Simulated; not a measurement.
# Cl3GaH2S: one molecule under many settings

Aim: run Cl3GaH2S under a spread of inputs, and see what each costs and gives.

Method: the settings change from run to run; program: unnamed code, Gaussian basis.

**1. The relaxed structure**

An earlier PBE0-D4 in a triple-zeta def2 set relaxation fixed the geometry.

SMILES `[SH2+][Ga-]([Cl])([Cl])[Cl]`, 7 atoms, charge 0, spin multiplicity 1.

Atoms are counted from 1 here; the program's logs count them from 0.

Bond lengths: S1–Ga2 2.519 Å, S1–H6 1.346 Å, S1–H7 1.346 Å, Ga2–Cl3 2.144 Å, Ga2–Cl4 2.144 Å, Ga2–Cl5 2.150 Å. Angles: Ga2–S1–H6 94.6°, Ga2–S1–H7 94.6°, H6–S1–H7 92.8°, S1–Ga2–Cl3 98.9°, S1–Ga2–Cl4 98.8°, S1–Ga2–Cl5 100.1°, Cl3–Ga2–Cl4 118.7°, Cl3–Ga2–Cl5 116.9°, Cl4–Ga2–Cl5 116.9°.

Geometry (Å):

| atom | x (Å) | y (Å) | z (Å) |
| --- | --- | --- | --- |
| S1 | -0.8509 | 0.7689 | 1.0650 |
| Ga2 | 0.4018 | -0.8250 | -0.4297 |
| Cl3 | 1.7152 | -1.6847 | 1.0301 |
| Cl4 | -1.2570 | -1.9880 | -1.1318 |
| Cl5 | 1.2706 | 0.5671 | -1.8193 |
| H6 | -1.3942 | 1.4642 | 0.0491 |
| H7 | 0.1758 | 1.6296 | 1.1910 |

**2. PBE0/def2-SVPD**

Set apart from the defaults: density fitting with cc-pVTZ-jkfit, D3(BJ) with three-body dispersion, high accuracy.

in.yaml reads:

```yaml
crystal:
  periodic: [false, false, false]
  atoms:
    - {symbol: S, position_ang: [-0.850920, 0.768912, 1.065027]}
    - {symbol: Ga, position_ang: [0.401755, -0.825032, -0.429683]}
    - {symbol: Cl, position_ang: [1.715221, -1.684750, 1.030076]}
    - {symbol: Cl, position_ang: [-1.256993, -1.988027, -1.131822]}
    - {symbol: Cl, position_ang: [1.270583, 0.567083, -1.819344]}
    - {symbol: H, position_ang: [-1.394200, 1.464163, 0.049108]}
    - {symbol: H, position_ang: [0.175755, 1.629550, 1.191039]}
basis:
  gaussian: {orbitals: def2-SVPD, fitting: {mean_field: cc-pVTZ-jkfit}}
hamiltonian: {xc: {name: PBE0}, dispersion: d3bjatm}
accuracy: high
output: {forces: true}
```

Started as:

```
$ dft run in.yaml --threads 4 --pin off --events-out ev --progress --plain --max-ram 10444MiB
```

Standard output, cut to the lines that bear on the results:

```text
Functional definition: PBE0
  name "PBE0"
  cite "Adamo & Barone, J. Chem. Phys. 110, 6158 (1999) doi:10.1063/1.478522"
  cite "Perdew, Burke & Ernzerhof, Phys. Rev. Lett. 77, 3865 (1996) doi:10.1103/PhysRevLett.77.3865"
  parent pbe
[...]
751 factors; integrals over basis functions are off by at most 2.1e-1 eV
[...]
mean field -100774.97863719 eV, -3703.4121571829 hartree, gradient 7.0e-8 eV, S^2 0.000000; 0 other end points of the search recorded, 0 dependent functions left out
[...]
reference -100774.97864034 eV, -3703.4121572988 hartree; 50, 50 occupied and 112, 112 virtual orbitals, 751 factors
Total energy: -100775.22750844 eV, -3703.4213030325 hartree
Atom 0 at    -0.850920     0.768912     1.065027 Å, force    -0.068913    -0.259326     0.132503 eV/Å
Atom 1 at     0.401755    -0.825032    -0.429683 Å, force    -0.050663     0.045860     0.056145 eV/Å
Atom 2 at     1.715221    -1.684750     1.030076 Å, force     0.149811    -0.088540     0.179569 eV/Å
Atom 3 at    -1.256993    -1.988027    -1.131822 Å, force    -0.198753    -0.122183    -0.075743 eV/Å
Atom 4 at     1.270583     0.567083    -1.819344 Å, force     0.089683     0.171440    -0.147606 eV/Å
Atom 5 at    -1.394200     1.464163     0.049108 Å, force    -0.106224     0.111228    -0.178138 eV/Å
Atom 6 at     0.175755     1.629550     1.191039 Å, force     0.185060     0.141521     0.033270 eV/Å
Dipole moment:    -0.403847     0.793080     0.442788 e Å
```

Run time: 6 s. Hardware: 4 threads of AMD EPYC 7R43, shared host.

Largest force 0.299 eV/Å, dipole 4.77 D.

**3. PBE-QIDH/cc-pVTZ-DK**

Set apart from the defaults: atoms shaken by 0.15 Å.

in.yaml reads:

```yaml
crystal:
  periodic: [false, false, false]
  atoms:
    - {symbol: S, position_ang: [-0.722603, 0.790812, 1.072290]}
    - {symbol: Ga, position_ang: [0.331762, -1.000023, -0.480969]}
    - {symbol: Cl, position_ang: [1.728003, -1.493120, 1.147635]}
    - {symbol: Cl, position_ang: [-1.013155, -1.695193, -0.814304]}
    - {symbol: Cl, position_ang: [1.342637, 0.258304, -1.789790]}
    - {symbol: H, position_ang: [-1.216843, 1.309498, -0.019442]}
    - {symbol: H, position_ang: [0.062186, 1.681859, 1.094999]}
basis:
  gaussian: {orbitals: cc-pVTZ-DK}
hamiltonian: {xc: {name: PBE-QIDH}}
output: {forces: true}
```

Launched as before.

Standard output, cut to the lines that bear on the results:

```text
Functional definition: PBE-QIDH
  name "PBE-QIDH"
  cite "Brémond, Sancho-García, Pérez-Jiménez & Adamo, J. Chem. Phys. 141, 031101 (2014) doi:10.1063/1.4890314"
  cite "Perdew, Burke & Ernzerhof, Phys. Rev. Lett. 77, 3865 (1996) doi:10.1103/PhysRevLett.77.3865"
[...]
1232 factors; integrals over basis functions are off by at most 7.0e-4 eV
[...]
mean field -101423.67720970 eV, -3727.2513900188 hartree, gradient 5.7e-6 eV, S^2 0.000000; 0 other end points of the search recorded, 0 dependent functions left out
29 core orbitals not correlated: weight in the atoms' cores, before any rotation towards them, 1.000 or more for the frozen orbitals, at most 0.000 for the correlated occupied ones
reference -101423.67722205 eV, -3727.2513904728 hartree; 21, 21 occupied and 157, 157 virtual orbitals, 1232 factors
second order -28.56485528 eV of doubles, -0.00000000 eV of singles
[...]
Total energy: -101433.19884048 eV, -3727.6013034960 hartree
Relativity: scalar
Atom 0 at    -0.722603     0.790812     1.072290 Å, force    -3.855643    -4.053565     0.562031 eV/Å
Atom 1 at     0.331762    -1.000023    -0.480969 Å, force    32.672572    16.334356     9.488640 eV/Å
Atom 2 at     1.728003    -1.493120     1.147635 Å, force    -0.218292    -0.185889    -0.402338 eV/Å
Atom 3 at    -1.013155    -1.695193    -0.814304 Å, force   -32.954891   -17.681977    -8.380092 eV/Å
Atom 4 at     1.342637     0.258304    -1.789790 Å, force     0.746491     0.865840    -0.954856 eV/Å
Atom 5 at    -1.216843     1.309498    -0.019442 Å, force    -0.757242     0.299746    -0.751368 eV/Å
Atom 6 at     0.062186     1.681859     1.094999 Å, force     4.367005     4.421490     0.437983 eV/Å
Dipole moment:    -0.746794     0.348259     0.002472 e Å
```

Wall time 19 s (4 threads of AMD EPYC 7R43, shared host); peak memory 0.7 GiB.

Largest force 38.326 eV/Å, dipole 3.96 D.

**4. CCSD(T)/aug-cc-pVDZ**

Options: unrestricted orbitals, density fitting with def2-universal-jkfit.

in.yaml reads:

```yaml
crystal:
  periodic: [false, false, false]
  atoms:
    - {symbol: S, position_ang: [-0.850920, 0.768912, 1.065027]}
    - {symbol: Ga, position_ang: [0.401755, -0.825032, -0.429683]}
    - {symbol: Cl, position_ang: [1.715221, -1.684750, 1.030076]}
    - {symbol: Cl, position_ang: [-1.256993, -1.988027, -1.131822]}
    - {symbol: Cl, position_ang: [1.270583, 0.567083, -1.819344]}
    - {symbol: H, position_ang: [-1.394200, 1.464163, 0.049108]}
    - {symbol: H, position_ang: [0.175755, 1.629550, 1.191039]}
basis:
  gaussian: {orbitals: aug-cc-pVDZ, fitting: {mean_field: def2-universal-jkfit}}
magnetization: {spin_polarized: true, initial_magnetization: 0}
hamiltonian: {xc: {name: HF}}
correlation: {method: ccsd_t}
```

Launched as before.

Standard output, cut to the lines that bear on the results:

```text
Functional definition: HF
  name "HF"
  cite "Fock, Z. Phys. 61, 126 (1930) doi:10.1007/BF01340294"
  parent pbe
[...]
814 factors; integrals over basis functions are off by at most 3.4e-1 eV
[...]
mean field -100699.34715469 eV, -3700.6327514657 hartree, gradient 1.5e-6 eV, S^2 0.000000; 0 other end points of the search recorded, 0 dependent functions left out
29 core orbitals not correlated: weight in the atoms' cores, before any rotation towards them, 1.000 or more for the frozen orbitals, at most 0.000 for the correlated occupied ones
reference -100699.34715469 eV, -3700.6327514657 hartree; 21, 21 occupied and 112, 112 virtual orbitals, 814 factors
second order -18.48797259 eV of doubles, -0.00000000 eV of singles
cycle   1  -19.52280065 eV  change    -1.0e0 eV  update   9.2e-2
[...]
cycle   8  -19.98952716 eV  change   -1.8e-5 eV  update   2.8e-5
perturbative correction -0.62876411 eV, -0.0231066548 hartree
Total energy: -100719.96544595 eV, -3701.3904596941 hartree
```

Run time: 2.4 min. Hardware: 4 threads of AMD EPYC 7R43, shared host; peak memory 2.9 GiB.

⟨S²⟩ 0.000, T1 0.009.

**5. B3LYP5/pcseg-2**

Set apart from the defaults: unrestricted orbitals, atoms shaken by 0.15 Å.

in.yaml reads:

```yaml
crystal:
  periodic: [false, false, false]
  atoms:
    - {symbol: S, position_ang: [-0.928285, 0.802642, 1.068928]}
    - {symbol: Ga, position_ang: [0.409351, -0.944858, -0.677431]}
    - {symbol: Cl, position_ang: [1.485776, -1.622269, 1.185412]}
    - {symbol: Cl, position_ang: [-1.363415, -1.701046, -1.201004]}
    - {symbol: Cl, position_ang: [1.320619, 0.472862, -1.869542]}
    - {symbol: H, position_ang: [-1.338263, 1.519786, -0.125654]}
    - {symbol: H, position_ang: [0.343951, 1.709785, 1.367958]}
basis:
  gaussian: {orbitals: pcseg-2}
magnetization: {spin_polarized: true, initial_magnetization: 0}
hamiltonian: {xc: {name: B3LYP5}}
```

Same command.

Standard output, cut to the lines that bear on the results:

```text
Functional definition: B3LYP5
  name "B3LYP5"
  cite "Stephens, Devlin, Chabalowski & Frisch, J. Phys. Chem. 98, 11623 (1994) doi:10.1021/j100096a001"
  cite "Becke, Phys. Rev. A 38, 3098 (1988) doi:10.1103/PhysRevA.38.3098"
  cite "Lee, Yang & Parr, Phys. Rev. B 37, 785 (1988) doi:10.1103/PhysRevB.37.785"
  cite "Vosko, Wilk & Nusair, Can. J. Phys. 58, 1200 (1980) doi:10.1139/p80-159"
[...]
1587 factors; their error is unknown
[...]
mean field -100813.96160808 eV, -3704.8447549396 hartree, gradient 7.5e-6 eV, S^2 0.000000; 0 other end points of the search recorded, 0 dependent functions left out
reference -100813.96189354 eV, -3704.8447654298 hartree; 50, 50 occupied and 157, 157 virtual orbitals, 1587 factors
Total energy: -100813.96189354 eV, -3704.8447654298 hartree
```

It took 8.5 s on 4 threads of AMD EPYC 7R43, shared host; peak memory 1.1 GiB.

⟨S²⟩ 0.000.

**6. CCSD/aug-cc-pVDZ**

Set apart from the defaults: charge -1, multiplicity 2.

in.yaml reads:

```yaml
crystal:
  periodic: [false, false, false]
  atoms:
    - {symbol: S, position_ang: [-0.850920, 0.768912, 1.065027]}
    - {symbol: Ga, position_ang: [0.401755, -0.825032, -0.429683]}
    - {symbol: Cl, position_ang: [1.715221, -1.684750, 1.030076]}
    - {symbol: Cl, position_ang: [-1.256993, -1.988027, -1.131822]}
    - {symbol: Cl, position_ang: [1.270583, 0.567083, -1.819344]}
    - {symbol: H, position_ang: [-1.394200, 1.464163, 0.049108]}
    - {symbol: H, position_ang: [0.175755, 1.629550, 1.191039]}
basis:
  gaussian: {orbitals: aug-cc-pVDZ}
total_charge: -1
magnetization: {spin_polarized: true, initial_magnetization: 1}
hamiltonian: {xc: {name: HF}}
correlation: {method: ccsd}
```

The command is unchanged.

Standard output, cut to the lines that bear on the results:

```text
Functional definition: HF
  name "HF"
  cite "Fock, Z. Phys. 61, 126 (1930) doi:10.1007/BF01340294"
  parent pbe
[...]
1656 factors; integrals over basis functions are off by at most 1.1e-3 eV
[...]
mean field -100698.92890151 eV, -3700.6173809449 hartree, gradient 3.4e-6 eV, S^2 0.750710; 15 other end points of the search recorded, 0 dependent functions left out
determinant -100698.92890151 eV, -3700.6173809449 hartree, with singles and doubles -100719.30241176 eV, -3701.3660936370 hartree
determinant -100698.31434512 eV, -3700.5947964142 hartree, with singles and doubles -100718.48946583 eV, -3701.3362184252 hartree
determinant -100698.28950377 eV, -3700.5938835116 hartree, with singles and doubles -100718.47762888 eV, -3701.3357834253 hartree
determinant -100697.40981254 eV, -3700.5615554551 hartree, with singles and doubles -100717.66967157 eV, -3701.3060915417 hartree
29 core orbitals not correlated: weight in the atoms' cores, before any rotation towards them, 1.000 or more for the frozen orbitals, at most 0.000 for the correlated occupied ones
reference -100698.92890151 eV, -3700.6173809449 hartree; 22, 21 occupied and 111, 112 virtual orbitals, 1656 factors
second order -18.85994009 eV of doubles, -0.00000000 eV of singles
cycle   1  -20.37808424 eV  change   -4.6e-3 eV  update   6.2e-3
[...]
cycle   9  -20.38306704 eV  change   -2.8e-5 eV  update   3.7e-5
Total energy: -100719.31196855 eV, -3701.3664448425 hartree
```

Run time: 5.1 min. Hardware: 4 threads of AMD EPYC 7R43, shared host; peak memory 3.6 GiB.

⟨S²⟩ 0.751, T1 0.028.

(Part 1 of 2 ends here.)
